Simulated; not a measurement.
# CH₄OSiZn: one molecule under many settings, part 2 of 2

Gaussian basis; the settings change from run to run. The steps go on from the part before.

### Step 7. SPW92/def2-TZVPP

in.yaml

```yaml
crystal:
  periodic: [false, false, false]
  atoms:
    - {symbol: C, position_ang: [-0.638041, 0.810506, -0.259044]}
    - {symbol: Si, position_ang: [0.496783, -0.525605, 0.515067]}
    - {symbol: O, position_ang: [0.849502, -1.460883, -0.789552]}
    - {symbol: Zn, position_ang: [-0.214815, -0.323424, -1.859449]}
    - {symbol: H, position_ang: [-0.258977, 1.830239, -0.319869]}
    - {symbol: H, position_ang: [-1.690643, 0.812594, 0.022513]}
    - {symbol: H, position_ang: [1.700632, 0.119545, 1.112552]}
    - {symbol: H, position_ang: [-0.244441, -1.262951, 1.577782]}
basis:
  gaussian: {orbitals: def2-TZVPP}
hamiltonian: {xc: {name: SPW92}}
output: {forces: true}
```

On the command line:

```bash
> dft run in.yaml --threads 4 --pin off --events-out ev --progress --plain --max-ram 10444MiB
```

Standard output:

```text
Functional definition: SPW92
  name "SPW92"
  cite "Dirac, Proc. Camb. Phil. Soc. 26, 376 (1930) doi:10.1017/S0305004100016108"
  cite "Slater, Phys. Rev. 81, 385 (1951) doi:10.1103/PhysRev.81.385"
  cite "Perdew & Wang, Phys. Rev. B 45, 13244 (1992) doi:10.1103/PhysRevB.45.13244"
  exchange = slater_x
  correlation = pw_c
1354 factors; their error is unknown
mean field evaluation 1: about -59289.3462 eV, gradient 1.2e2 eV
mean field evaluation 2: about -59073.6568 eV, gradient 3.0e2 eV
mean field evaluation 4: about -59306.6710 eV, gradient 5.8e1 eV
mean field evaluation 8: about -59313.3115 eV, gradient 9.5e-1 eV
mean field evaluation 16: about -59313.2848 eV, gradient 1.1e-3 eV
mean field -59313.28478251 eV, -2179.7230117688 hartree, gradient 5.3e-5 eV, S^2 0.000000; 0 other end points of the search recorded, 0 dependent functions left out
the calculation of the forces begins
reference -59313.28482475 eV, -2179.7230133210 hartree; 31, 31 occupied and 193, 193 virtual orbitals, 1354 factors
Total energy: -59313.28482475 eV, -2179.7230133210 hartree
Atom 0 at    -0.638041     0.810506    -0.259044 Å, force     0.313263    -0.495050    -0.161210 eV/Å
Atom 1 at     0.496783    -0.525605     0.515067 Å, force    -0.183042     0.149658    -0.320619 eV/Å
Atom 2 at     0.849502    -1.460883    -0.789552 Å, force    -0.083634     0.043022    -0.221922 eV/Å
Atom 3 at    -0.214815    -0.323424    -1.859449 Å, force     0.115073     0.031422     0.574611 eV/Å
Atom 4 at    -0.258977     1.830239    -0.319869 Å, force     0.114344     0.273517    -0.050708 eV/Å
Atom 5 at    -1.690643     0.812594     0.022513 Å, force    -0.296352    -0.018434     0.047519 eV/Å
Atom 6 at     1.700632     0.119545     1.112552 Å, force     0.126210     0.090414     0.038405 eV/Å
Atom 7 at    -0.244441    -1.262951     1.577782 Å, force    -0.105863    -0.074549     0.093923 eV/Å
Dipole moment:    -0.357638     0.348644    -0.459268 e Å
```

Wall time 0.85 s (4 threads of AMD EPYC 9R45, shared host); peak memory 0.31 GiB.

Largest force 0.608 eV/Å, dipole 3.26 D.

### Step 8. wPBEh/def2-mTZVPP

Options: a grid of angular degree 11.

in.yaml, as its differences from that of step 7:

```diff
@@ -12,4 +12,3 @@
 basis:
-  gaussian: {orbitals: def2-TZVPP}
-hamiltonian: {xc: {name: SPW92}}
-output: {forces: true}
+  gaussian: {orbitals: def2-mTZVPP, final_grid: {core_spheres: 5, valence_spheres: 4, degree: 11}}
+hamiltonian: {xc: {name: wPBEh}}
```

Launched as before.

Standard output:

```text
Functional definition: wPBEh
  name "wPBEh"
  cite "Heyd, Scuseria & Ernzerhof, J. Chem. Phys. 118, 8207 (2003) doi:10.1063/1.1564060"
  cite "Krukau, Vydrov, Izmaylov & Scuseria, J. Chem. Phys. 125, 224106 (2006) doi:10.1063/1.2404663"
  cite "Heyd & Scuseria, J. Chem. Phys. 120, 7274 (2004) doi:10.1063/1.1668634"
  cite "Ernzerhof & Perdew, J. Chem. Phys. 109, 3313 (1998) doi:10.1063/1.476928"
  cite "Perdew, Burke & Ernzerhof, Phys. Rev. Lett. 77, 3865 (1996) doi:10.1103/PhysRevLett.77.3865"
  parent pbe
  parameter a = 0.25
  parameter omega = 0.11/bohr
  exchange = wpbe_x - a*pbe_x_sr(omega) + a*exact_x_sr(omega)
  correlation = pbe_c
1287 factors; their error is unknown
90 factors; integrals over basis functions are off by at most 4.7e-7 eV
mean field evaluation 1: about -59419.9813 eV, gradient 8.7e1 eV
mean field evaluation 2: about -59313.3763 eV, gradient 2.1e2 eV
mean field evaluation 4: about -59433.0393 eV, gradient 2.7e1 eV
mean field evaluation 8: about -59434.7821 eV, gradient 2.1e-1 eV
mean field evaluation 16: about -59435.0130 eV, gradient 8.6e-5 eV
mean field -59435.01299800 eV, -2184.1964411779 hartree, gradient 5.0e-5 eV, S^2 0.000000; 0 other end points of the search recorded, 0 dependent functions left out
reference -59435.01303533 eV, -2184.1964425496 hartree; 31, 31 occupied and 92, 92 virtual orbitals, 1287 factors
Total energy: -59435.01303533 eV, -2184.1964425496 hartree
```

Run time: 0.55 s. Hardware: 4 threads of AMD EPYC 9R45, shared host; peak memory 0.26 GiB.

### Step 9. PBE-QIDH/aug-cc-pVDZ

in.yaml, as its differences from that of step 8:

```diff
@@ -12,3 +12,4 @@
 basis:
-  gaussian: {orbitals: def2-mTZVPP, final_grid: {core_spheres: 5, valence_spheres: 4, degree: 11}}
-hamiltonian: {xc: {name: wPBEh}}
+  gaussian: {orbitals: aug-cc-pVDZ}
+hamiltonian: {xc: {name: PBE-QIDH}}
+output: {forces: true}
```

The command is unchanged.

Standard output:

```text
Functional definition: PBE-QIDH
  name "PBE-QIDH"
  cite "Brémond, Sancho-García, Pérez-Jiménez & Adamo, J. Chem. Phys. 141, 031101 (2014) doi:10.1063/1.4890314"
  cite "Perdew, Burke & Ernzerhof, Phys. Rev. Lett. 77, 3865 (1996) doi:10.1103/PhysRevLett.77.3865"
  parameter a = 3^(-1/3)
  parameter c = 1/3
  exchange = (1 - a)*pbe_x + a*exact_x
  correlation = (1 - c)*pbe_c + c*(mp2_os + mp2_ss)
1691 factors; integrals over basis functions are off by at most 9.8e-4 eV
mean field evaluation 1: about -59406.6413 eV, gradient 6.1e1 eV
mean field evaluation 2: about -59406.7421 eV, gradient 6.1e1 eV
mean field evaluation 4: about -59414.2734 eV, gradient 8.3e0 eV
mean field evaluation 8: about -59414.4039 eV, gradient 6.5e-1 eV
mean field evaluation 16: about -59414.4050 eV, gradient 3.2e-4 eV
mean field -59414.40504414 eV, -2183.4391128421 hartree, gradient 4.9e-6 eV, S^2 0.000000; 0 other end points of the search recorded, 0 dependent functions left out
12 core orbitals not correlated, not the lowest: weight in the atoms' cores, before any rotation towards them, 1.000 or more for the frozen orbitals, at most 0.000 for the correlated occupied ones
reference -59414.40506627 eV, -2183.4391136550 hartree; 19, 19 occupied and 137, 137 virtual orbitals, 1691 factors
second order -34.76411896 eV of doubles, -0.00000000 eV of singles
the calculation of the forces begins
Total energy: -59425.99310592 eV, -2183.8649662577 hartree
Atom 0 at    -0.638041     0.810506    -0.259044 Å, force     0.010026    -0.122893    -0.323107 eV/Å
Atom 1 at     0.496783    -0.525605     0.515067 Å, force    -0.177451     0.646752     1.180055 eV/Å
Atom 2 at     0.849502    -1.460883    -0.789552 Å, force     0.126467    -0.595181    -1.240055 eV/Å
Atom 3 at    -0.214815    -0.323424    -1.859449 Å, force     0.107470    -0.056388     0.281861 eV/Å
Atom 4 at    -0.258977     1.830239    -0.319869 Å, force     0.077378     0.163258    -0.001472 eV/Å
Atom 5 at    -1.690643     0.812594     0.022513 Å, force    -0.170605    -0.013036     0.057840 eV/Å
Atom 6 at     1.700632     0.119545     1.112552 Å, force     0.060117     0.021988     0.011246 eV/Å
Atom 7 at    -0.244441    -1.262951     1.577782 Å, force    -0.033401    -0.044500     0.033632 eV/Å
Dipole moment:    -0.380004     0.315328    -0.651818 e Å
```

It took 6 s on 4 threads of AMD EPYC 9R45, shared host; peak memory 0.68 GiB.

Largest force 1.381 eV/Å, dipole 3.93 D.

### Step 10. B3LYP/def2-TZVP

Set apart from the defaults: charge -1, multiplicity 2, atoms shaken by 0.08 Å, D4 dispersion, relativity set to none.

in.yaml

```yaml
crystal:
  periodic: [false, false, false]
  atoms:
    - {symbol: C, position_ang: [-0.639577, 0.765205, -0.231920]}
    - {symbol: Si, position_ang: [0.569550, -0.394823, 0.476479]}
    - {symbol: O, position_ang: [0.814390, -1.428512, -0.748203]}
    - {symbol: Zn, position_ang: [-0.264742, -0.360044, -1.810736]}
    - {symbol: H, position_ang: [-0.313657, 1.758891, -0.242316]}
    - {symbol: H, position_ang: [-1.666212, 0.824642, -0.035026]}
    - {symbol: H, position_ang: [1.631188, 0.122773, 1.209659]}
    - {symbol: H, position_ang: [-0.120595, -1.176210, 1.605859]}
basis:
  gaussian: {orbitals: def2-TZVP}
total_charge: -1
magnetization: {spin_polarized: true, initial_magnetization: 1}
hamiltonian: {xc: {name: B3LYP}, dispersion: d4, pseudopotentials: {relativity: none}}
output: {forces: true}
```

Launched as before.

Standard output:

```text
Functional definition: B3LYP
  name "B3LYP"
  cite "Stephens, Devlin, Chabalowski & Frisch, J. Phys. Chem. 98, 11623 (1994) doi:10.1021/j100096a001"
  cite "Becke, Phys. Rev. A 38, 3098 (1988) doi:10.1103/PhysRevA.38.3098"
  cite "Lee, Yang & Parr, Phys. Rev. B 37, 785 (1988) doi:10.1103/PhysRevB.37.785"
  cite "Vosko, Wilk & Nusair, Can. J. Phys. 58, 1200 (1980) doi:10.1139/p80-159"
  parameter a0 = 0.2
  parameter ax = 0.72
  parameter ac = 0.81
  exchange = (1 - a0 - ax)*slater_x + ax*b88_x + a0*exact_x
  correlation = (1 - ac)*vwn_rpa_c + ac*lyp_c
1293 factors; their error is unknown
mean field evaluation 1: about -59443.8928 eV, gradient 4.6e1 eV
mean field evaluation 2: about -59428.4080 eV, gradient 8.3e1 eV
mean field evaluation 4: about -59450.8505 eV, gradient 5.0e0 eV
mean field evaluation 8: about -59450.9569 eV, gradient 2.0e-1 eV
mean field evaluation 16: about -59451.0472 eV, gradient 4.2e-4 eV
mean field -59451.04715477 eV, -2184.7856855708 hartree, gradient 4.2e-5 eV, S^2 0.752391; 0 other end points of the search recorded, 0 dependent functions left out
the calculation of the forces begins
reference -59451.04741470 eV, -2184.7856951229 hartree; 32, 31 occupied and 139, 140 virtual orbitals, 1293 factors
Total energy: -59451.41551317 eV, -2184.7992224923 hartree
Atom 0 at    -0.639577     0.765205    -0.231920 Å, force     0.773810     0.446138     0.530249 eV/Å
Atom 1 at     0.569550    -0.394823     0.476479 Å, force    -2.722088    -2.375614     0.917964 eV/Å
Atom 2 at     0.814390    -1.428512    -0.748203 Å, force     1.740192    -0.814788     0.998687 eV/Å
Atom 3 at    -0.264742    -0.360044    -1.810736 Å, force    -1.190228     0.252310    -3.419462 eV/Å
Atom 4 at    -0.313657     1.758891    -0.242316 Å, force     0.710078     1.775549    -0.313153 eV/Å
Atom 5 at    -1.666212     0.824642    -0.035026 Å, force    -1.532457    -0.464518     0.652270 eV/Å
Atom 6 at     1.631188     0.122773     1.209659 Å, force     2.063491     1.117285     0.667644 eV/Å
Atom 7 at    -0.120595    -1.176210     1.605859 Å, force     0.157201     0.063639    -0.034198 eV/Å
Dipole moment:    -0.017340     0.353545     0.089400 e Å
```

Wall time 1.8 s (4 threads of AMD EPYC 9R45, shared host); peak memory 0.61 GiB.

Largest force 3.728 eV/Å, ⟨S²⟩ 0.752.

### Step 11. All runs side by side

| level | charge | multiplicity | geometry | functions | energy (eV) | time |
| --- | --- | --- | --- | --- | --- | --- |
| BLYP/aug-pcseg-2 | 0 | 1 | relaxed, point charge | 315 | -59451.478 | 2.4 s |
| RPA/def2-TZVPP | -1 | 2 | relaxed | 224 | -59420.129 | 4.4 s |
| r2SCAN50/STO-3G | 1 | 2 | scaled | 41 | -58746.213 | 2.7 s |
| PBE/pcseg-2 | 0 | 1 | relaxed | 206 | -59434.930 | 0.75 s |
| wB97X-V/6-31G | 0 | 1 | relaxed | 68 | -59427.821 | 1.9 s |
| SPW92/def2-TZVPP | 0 | 1 | relaxed | 224 | -59313.285 | 0.85 s |
| wPBEh/def2-mTZVPP | 0 | 1 | relaxed | 123 | -59435.013 | 0.55 s |
| PBE-QIDH/aug-cc-pVDZ | 0 | 1 | relaxed | 168 | -59425.993 | 6 s |
| B3LYP/def2-TZVP | -1 | 2 | shaken | 171 | -59451.416 | 1.8 s |

### Step 12. Outcome

What follows sums up all 2 parts.

| quantity | value |
| --- | --- |
| runs | 9 |
| quickest | wPBEh/def2-mTZVPP, 0.55 s |
| slowest | PBE-QIDH/aug-cc-pVDZ, 6 s |
| spread of total energies, same state and geometry | 121.7 eV |
| dipole, same state and geometry | 3.26 to 4.31 D |

Run time spans a factor of 11, from wPBEh/def2-mTZVPP to PBE-QIDH/aug-cc-pVDZ. The jobs differ in tasks and options as well as level. The totals spread over 122 eV; they can't be compared across methods or bases. At the PBE0-D4/def2-TZVP geometry and in the same state, the sound runs without point charges leave forces up to 3.63 eV/Å (wB97X-V/6-31G). At that geometry and state the dipole changes by 32 % between the lowest and highest value.
